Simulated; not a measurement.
**C2H9BSe: one molecule under many settings**

How do the results and run time of C2H9BSe respond when the settings are drawn wide?

Program: an electronic-structure code, Gaussian basis. Level of theory: the settings change from run to run. These are calculated values, not measurements.

## (1) The geometry

The structure was relaxed beforehand with PBE0-D4 in a triple-zeta def2 set.

SMILES `C[BH-](C)[SeH2+]`, 13 atoms, charge 0, spin multiplicity 1.

Atoms are counted from 1 here; the program's logs count them from 0.

Bond lengths: C1–B2 1.597 Å, C1–H5 1.094 Å, C1–H6 1.096 Å, C1–H7 1.097 Å, B2–C3 1.593 Å, B2–Se4 2.281 Å, B2–H8 1.214 Å, C3–H9 1.096 Å, C3–H10 1.094 Å, C3–H11 1.098 Å, Se4–H12 1.469 Å, Se4–H13 1.472 Å. Angles: B2–C1–H5 114.8°, B2–C1–H6 113.7°, B2–C1–H7 107.3°, H5–C1–H6 108.1°, H5–C1–H7 106.2°, H6–C1–H7 106.1°, C1–B2–C3 118.1°, C1–B2–Se4 102.0°, C1–B2–H8 115.5°, C3–B2–Se4 106.1°, C3–B2–H8 116.1°, Se4–B2–H8 94.0°, B2–C3–H9 113.5°, B2–C3–H10 114.5°, B2–C3–H11 107.7°, H9–C3–H10 108.1°, H9–C3–H11 106.2°, H10–C3–H11 106.2° and more.

## (2) LC-wPBE/cc-pVTZ

Options: high accuracy.

Input file in.yaml:

```yaml
crystal:
  periodic: [false, false, false]
  atoms:
    - {symbol: C, position_ang: [-0.994247, 0.963324, -0.849310]}
    - {symbol: B, position_ang: [-0.047092, -0.277589, -0.514442]}
    - {symbol: C, position_ang: [1.432117, 0.023749, -0.006642]}
    - {symbol: Se, position_ang: [-1.133042, -1.244459, 1.243490]}
    - {symbol: H, position_ang: [-2.035143, 0.701283, -1.061382]}
    - {symbol: H, position_ang: [-0.989202, 1.742775, -0.078833]}
    - {symbol: H, position_ang: [-0.606088, 1.433816, -1.761265]}
    - {symbol: H, position_ang: [-0.177086, -1.244357, -1.237504]}
    - {symbol: H, position_ang: [1.475927, 0.772067, 0.792790]}
    - {symbol: H, position_ang: [1.987555, -0.858891, 0.324114]}
    - {symbol: H, position_ang: [1.995608, 0.442768, -0.850313]}
    - {symbol: H, position_ang: [-0.092269, -2.182269, 1.687007]}
    - {symbol: H, position_ang: [-0.796637, -0.306916, 2.327087]}
basis:
  gaussian: {orbitals: cc-pVTZ}
hamiltonian: {xc: {name: LC-wPBE}}
accuracy: high
output: {forces: true}
```

Launch:

```
$ dft run in.yaml --threads 4 --pin off --events-out ev --progress --plain --max-ram 10444MiB
```

The program printed (excerpt; [...] marks lines left out):

```text
Functional definition: LC-wPBE
  name "LC-wPBE"
  cite "Vydrov & Scuseria, J. Chem. Phys. 125, 234109 (2006) doi:10.1063/1.2409292"
  cite "Heyd & Scuseria, J. Chem. Phys. 120, 7274 (2004) doi:10.1063/1.1668634"
  cite "Ernzerhof & Perdew, J. Chem. Phys. 109, 3313 (1998) doi:10.1063/1.476928"
  cite "Perdew, Burke & Ernzerhof, Phys. Rev. Lett. 77, 3865 (1996) doi:10.1103/PhysRevLett.77.3865"
  parent pbe
[...]
4653 factors; integrals over basis functions are off by at most 5.1e-9 eV
836 factors; integrals over basis functions are off by at most 2.5e-9 eV
[...]
mean field -68238.27605725 eV, -2507.7103915392 hartree, gradient 1.6e-8 eV, S^2 0.000000; 0 other end points of the search recorded, 0 dependent functions left out
[...]
reference -68238.27605725 eV, -2507.7103915392 hartree; 30, 30 occupied and 229, 229 virtual orbitals, 4653 factors
Total energy: -68238.27605725 eV, -2507.7103915392 hartree
Atom 0 at    -0.994247     0.963324    -0.849310 Å, force    -0.026892     0.116176    -0.064592 eV/Å
Atom 1 at    -0.047092    -0.277589    -0.514442 Å, force    -0.065301    -0.086557    -0.041564 eV/Å
Atom 2 at     1.432117     0.023749    -0.006642 Å, force     0.124319     0.049946     0.023638 eV/Å
Atom 3 at    -1.133042    -1.244459     1.243490 Å, force     0.266507     0.026681     0.279581 eV/Å
Atom 4 at    -2.035143     0.701283    -1.061382 Å, force     0.083753    -0.002840     0.022673 eV/Å
Atom 5 at    -0.989202     1.742775    -0.078833 Å, force     0.006984    -0.071833    -0.053221 eV/Å
Atom 6 at    -0.606088     1.433816    -1.761265 Å, force    -0.029885    -0.045327     0.085217 eV/Å
Atom 7 at    -0.177086    -1.244357    -1.237504 Å, force     0.027838     0.078610     0.021994 eV/Å
Atom 8 at     1.475927     0.772067     0.792790 Å, force    -0.015607    -0.059784    -0.065960 eV/Å
Atom 9 at     1.987555    -0.858891     0.324114 Å, force    -0.055440     0.056141    -0.028528 eV/Å
Atom 10 at     1.995608     0.442768    -0.850313 Å, force    -0.066630    -0.042439     0.073207 eV/Å
Atom 11 at    -0.092269    -2.182269     1.687007 Å, force    -0.171167     0.123158    -0.080474 eV/Å
Atom 12 at    -0.796637    -0.306916     2.327087 Å, force    -0.078478    -0.141932    -0.171972 eV/Å
Dipole moment:    -0.096409    -0.187958     0.547358 e Å
```

Run time: 18 s. Hardware: 4 threads of Intel Xeon at 2.60GHz, shared host; peak memory 2.3 GiB.

Largest force 0.387 eV/Å, dipole 2.82 D.

## (3) wPBEh/ANO-RCC-VTZP

Set apart from the defaults: charge -1, multiplicity 2, restricted open-shell orbitals, density fitting with def2-universal-jkfit.

in.yaml, as its differences from that of step 2:

```diff
@@ -17,5 +17,5 @@
 basis:
-  gaussian: {orbitals: cc-pVTZ}
-hamiltonian: {xc: {name: LC-wPBE}}
-accuracy: high
-output: {forces: true}
+  gaussian: {orbitals: ANO-RCC-VTZP, fitting: {mean_field: def2-universal-jkfit}}
+total_charge: -1
+magnetization: {spin_polarized: false, initial_magnetization: 1}
+hamiltonian: {xc: {name: wPBEh}}
```

Launched as before.

The program printed (excerpt; [...] marks lines left out):

```text
Functional definition: wPBEh
  name "wPBEh"
  cite "Heyd, Scuseria & Ernzerhof, J. Chem. Phys. 118, 8207 (2003) doi:10.1063/1.1564060"
  cite "Krukau, Vydrov, Izmaylov & Scuseria, J. Chem. Phys. 125, 224106 (2006) doi:10.1063/1.2404663"
  cite "Heyd & Scuseria, J. Chem. Phys. 120, 7274 (2004) doi:10.1063/1.1668634"
  cite "Ernzerhof & Perdew, J. Chem. Phys. 109, 3313 (1998) doi:10.1063/1.476928"
  cite "Perdew, Burke & Ernzerhof, Phys. Rev. Lett. 77, 3865 (1996) doi:10.1103/PhysRevLett.77.3865"
  parent pbe
[...]
653 factors; integrals over basis functions are off by at most 9.1e-1 eV
653 factors; integrals over basis functions are off by at most 6.6e-7 eV
[...]
mean field -69008.60875616 eV, -2536.0195960740 hartree, gradient 2.6e-5 eV, S^2 0.750000; 10 other end points of the search recorded, 0 dependent functions left out
reference -69008.60882753 eV, -2536.0195986968 hartree; 31, 30 occupied and 228, 229 virtual orbitals, 653 factors
Total energy: -69008.60882753 eV, -2536.0195986968 hartree
Relativity: scalar
```

Run time: 25 s. Hardware: 4 threads of Intel Xeon at 2.60GHz, shared host; peak memory 1.3 GiB.

## (4) B97M-V/x2c-TZVPPall

Set apart from the defaults: multiplicity 3, coordinates scaled by 0.92, high accuracy.

Input file in.yaml:

```yaml
crystal:
  periodic: [false, false, false]
  atoms:
    - {symbol: C, position_ang: [-0.914707, 0.886258, -0.781365]}
    - {symbol: B, position_ang: [-0.043324, -0.255382, -0.473287]}
    - {symbol: C, position_ang: [1.317548, 0.021850, -0.006111]}
    - {symbol: Se, position_ang: [-1.042398, -1.144902, 1.144011]}
    - {symbol: H, position_ang: [-1.872331, 0.645180, -0.976472]}
    - {symbol: H, position_ang: [-0.910066, 1.603353, -0.072526]}
    - {symbol: H, position_ang: [-0.557601, 1.319111, -1.620363]}
    - {symbol: H, position_ang: [-0.162919, -1.144809, -1.138503]}
    - {symbol: H, position_ang: [1.357853, 0.710302, 0.729366]}
    - {symbol: H, position_ang: [1.828550, -0.790180, 0.298185]}
    - {symbol: H, position_ang: [1.835960, 0.407346, -0.782288]}
    - {symbol: H, position_ang: [-0.084887, -2.007687, 1.552047]}
    - {symbol: H, position_ang: [-0.732906, -0.282363, 2.140920]}
basis:
  gaussian: {orbitals: x2c-TZVPPall}
magnetization: {spin_polarized: true, initial_magnetization: 2}
hamiltonian: {xc: {name: B97M-V}}
accuracy: high
```

The command is unchanged.

The program printed (excerpt; [...] marks lines left out):

```text
Functional definition: B97M-V
  name "B97M-V"
  cite "Mardirossian & Head-Gordon, J. Chem. Phys. 142, 074111 (2015) doi:10.1063/1.4907719"
  cite "Becke, J. Chem. Phys. 107, 8554 (1997) doi:10.1063/1.475007"
  cite "Vydrov & Van Voorhis, J. Chem. Phys. 133, 244103 (2010) doi:10.1063/1.3521275"
  # Of w^i u^j: cxij and so on, Table III.
[...]
  gx(w, u) = cx00 + cx01*u + cx02*u^2 + (cx10 + cx11*u)*w
  gss(w, u) = css00 + css02*u^2 + css10*w + (css32*w^3 + css42*w^4)*u^2
  gos(w, u) = cos00 + cos01*u + cos03*u^3 + cos10*w + cos32*w^3*u^2
[...]
      + integral(e_c_pw_mod_opposite_spin*gos(b97_w_opposite, b97_u_opposite)) + vv10(b, c)
4643 factors; integrals over basis functions are off by at most 6.7e-9 eV
[...]
mean field -68997.50082294 eV, -2535.6113870573 hartree, gradient 5.7e-8 eV, S^2 2.005176; 6 other end points of the search recorded, 0 dependent functions left out
reference -68997.50082972 eV, -2535.6113873065 hartree; 31, 29 occupied and 236, 238 virtual orbitals, 4643 factors
Total energy: -68997.50082972 eV, -2535.6113873065 hartree
Relativity: scalar
```

It took 81 s on 4 threads of Intel Xeon at 2.60GHz, shared host; peak memory 3.1 GiB.

⟨S²⟩ 2.005.

## (5) SVWN5/aug-pcseg-2

Set apart from the defaults: unrestricted orbitals.

Input file in.yaml:

```yaml
crystal:
  periodic: [false, false, false]
  atoms:
    - {symbol: C, position_ang: [-0.994247, 0.963324, -0.849310]}
    - {symbol: B, position_ang: [-0.047092, -0.277589, -0.514442]}
    - {symbol: C, position_ang: [1.432117, 0.023749, -0.006642]}
    - {symbol: Se, position_ang: [-1.133042, -1.244459, 1.243490]}
    - {symbol: H, position_ang: [-2.035143, 0.701283, -1.061382]}
    - {symbol: H, position_ang: [-0.989202, 1.742775, -0.078833]}
    - {symbol: H, position_ang: [-0.606088, 1.433816, -1.761265]}
    - {symbol: H, position_ang: [-0.177086, -1.244357, -1.237504]}
    - {symbol: H, position_ang: [1.475927, 0.772067, 0.792790]}
    - {symbol: H, position_ang: [1.987555, -0.858891, 0.324114]}
    - {symbol: H, position_ang: [1.995608, 0.442768, -0.850313]}
    - {symbol: H, position_ang: [-0.092269, -2.182269, 1.687007]}
    - {symbol: H, position_ang: [-0.796637, -0.306916, 2.327087]}
basis:
  gaussian: {orbitals: aug-pcseg-2}
magnetization: {spin_polarized: true, initial_magnetization: 0}
hamiltonian: {xc: {name: SVWN5}}
```

The command is unchanged.

The program printed:

```text
Functional definition: SVWN5
  name "SVWN5"
  cite "Dirac, Proc. Camb. Phil. Soc. 26, 376 (1930) doi:10.1017/S0305004100016108"
  cite "Slater, Phys. Rev. 81, 385 (1951) doi:10.1103/PhysRev.81.385"
  cite "Vosko, Wilk & Nusair, Can. J. Phys. 58, 1200 (1980) doi:10.1139/p80-159"
  exchange = slater_x
  correlation = vwn5_c
1596 factors; their error is unknown
mean field evaluation 1: about -68101.4059 eV, gradient 7.2e1 eV
mean field evaluation 2: about -67907.9870 eV, gradient 1.5e2 eV
mean field evaluation 4: about -68125.9840 eV, gradient 1.6e1 eV
mean field evaluation 8: about -68127.2576 eV, gradient 3.6e-1 eV
mean field evaluation 16: about -68127.1957 eV, gradient 5.9e-3 eV
mean field -68127.19571730 eV, -2503.6282643391 hartree, gradient 9.2e-6 eV, S^2 0.000000; 0 other end points of the search recorded, 0 dependent functions left out
reference -68127.19579313 eV, -2503.6282671258 hartree; 30, 30 occupied and 374, 374 virtual orbitals, 1596 factors
Total energy: -68127.19579313 eV, -2503.6282671258 hartree
```

It took 4.5 s on 4 threads of Intel Xeon at 2.60GHz, shared host; peak memory 0.89 GiB.

⟨S²⟩ 0.000.

## (6) wB97X-V/ANO-RCC-VTZP

Set apart from the defaults: finite nuclei.

in.yaml, as its differences from that of step 5:

```diff
@@ -17,4 +17,4 @@
 basis:
-  gaussian: {orbitals: aug-pcseg-2}
-magnetization: {spin_polarized: true, initial_magnetization: 0}
-hamiltonian: {xc: {name: SVWN5}}
+  gaussian: {orbitals: ANO-RCC-VTZP, nuclear_model: gaussian}
+hamiltonian: {xc: {name: wB97X-V}}
+output: {forces: true}
```

Same command.

The program printed (excerpt; [...] marks lines left out):

```text
Functional definition: wB97X-V
  name "wB97X-V"
  cite "Mardirossian & Head-Gordon, Phys. Chem. Chem. Phys. 16, 9904 (2014) doi:10.1039/C3CP54374A"
  cite "Becke, J. Chem. Phys. 107, 8554 (1997) doi:10.1063/1.475007"
  cite "Vydrov & Van Voorhis, J. Chem. Phys. 133, 244103 (2010) doi:10.1063/1.3521275"
[...]
      + integral(e_c_pw_opposite_spin*poly(b97_u_opposite, cos0, cos1)) + vv10(b, c)
1685 factors; their error is unknown
499 factors; integrals over basis functions are off by at most 6.4e-6 eV
[...]
mean field -69013.50647950 eV, -2536.1995840867 hartree, gradient 6.8e-5 eV, S^2 0.000000; 0 other end points of the search recorded, 0 dependent functions left out
[...]
reference -69013.50647600 eV, -2536.1995839582 hartree; 30, 30 occupied and 229, 229 virtual orbitals, 1685 factors
Total energy: -69013.50647600 eV, -2536.1995839582 hartree
Relativity: scalar
[...]
Atom 3 at    -1.133042    -1.244459     1.243490 Å, force     0.112978    -0.039187     0.305422 eV/Å
Atom 4 at    -2.035143     0.701283    -1.061382 Å, force    -0.021883    -0.016596     0.001109 eV/Å
Atom 5 at    -0.989202     1.742775    -0.078833 Å, force     0.003139     0.010811     0.027336 eV/Å
Atom 6 at    -0.606088     1.433816    -1.761265 Å, force     0.005433     0.004562    -0.008043 eV/Å
Atom 7 at    -0.177086    -1.244357    -1.237504 Å, force     0.006986     0.002726    -0.005606 eV/Å
Atom 8 at     1.475927     0.772067     0.792790 Å, force    -0.009349     0.014667     0.020667 eV/Å
Atom 9 at     1.987555    -0.858891     0.324114 Å, force     0.001419    -0.023687     0.009026 eV/Å
Atom 10 at     1.995608     0.442768    -0.850313 Å, force    -0.000122     0.003345    -0.011424 eV/Å
Atom 11 at    -0.092269    -2.182269     1.687007 Å, force    -0.124621     0.097394    -0.052274 eV/Å
Atom 12 at    -0.796637    -0.306916     2.327087 Å, force    -0.051584    -0.106723    -0.121453 eV/Å
Dipole moment:    -0.113668    -0.189733     0.520135 e Å
```

It took 20 s on 4 threads of Intel Xeon at 2.60GHz, shared host; peak memory 1.4 GiB.

Largest force 0.328 eV/Å, dipole 2.71 D.

(Continued in part 2 of 2.)
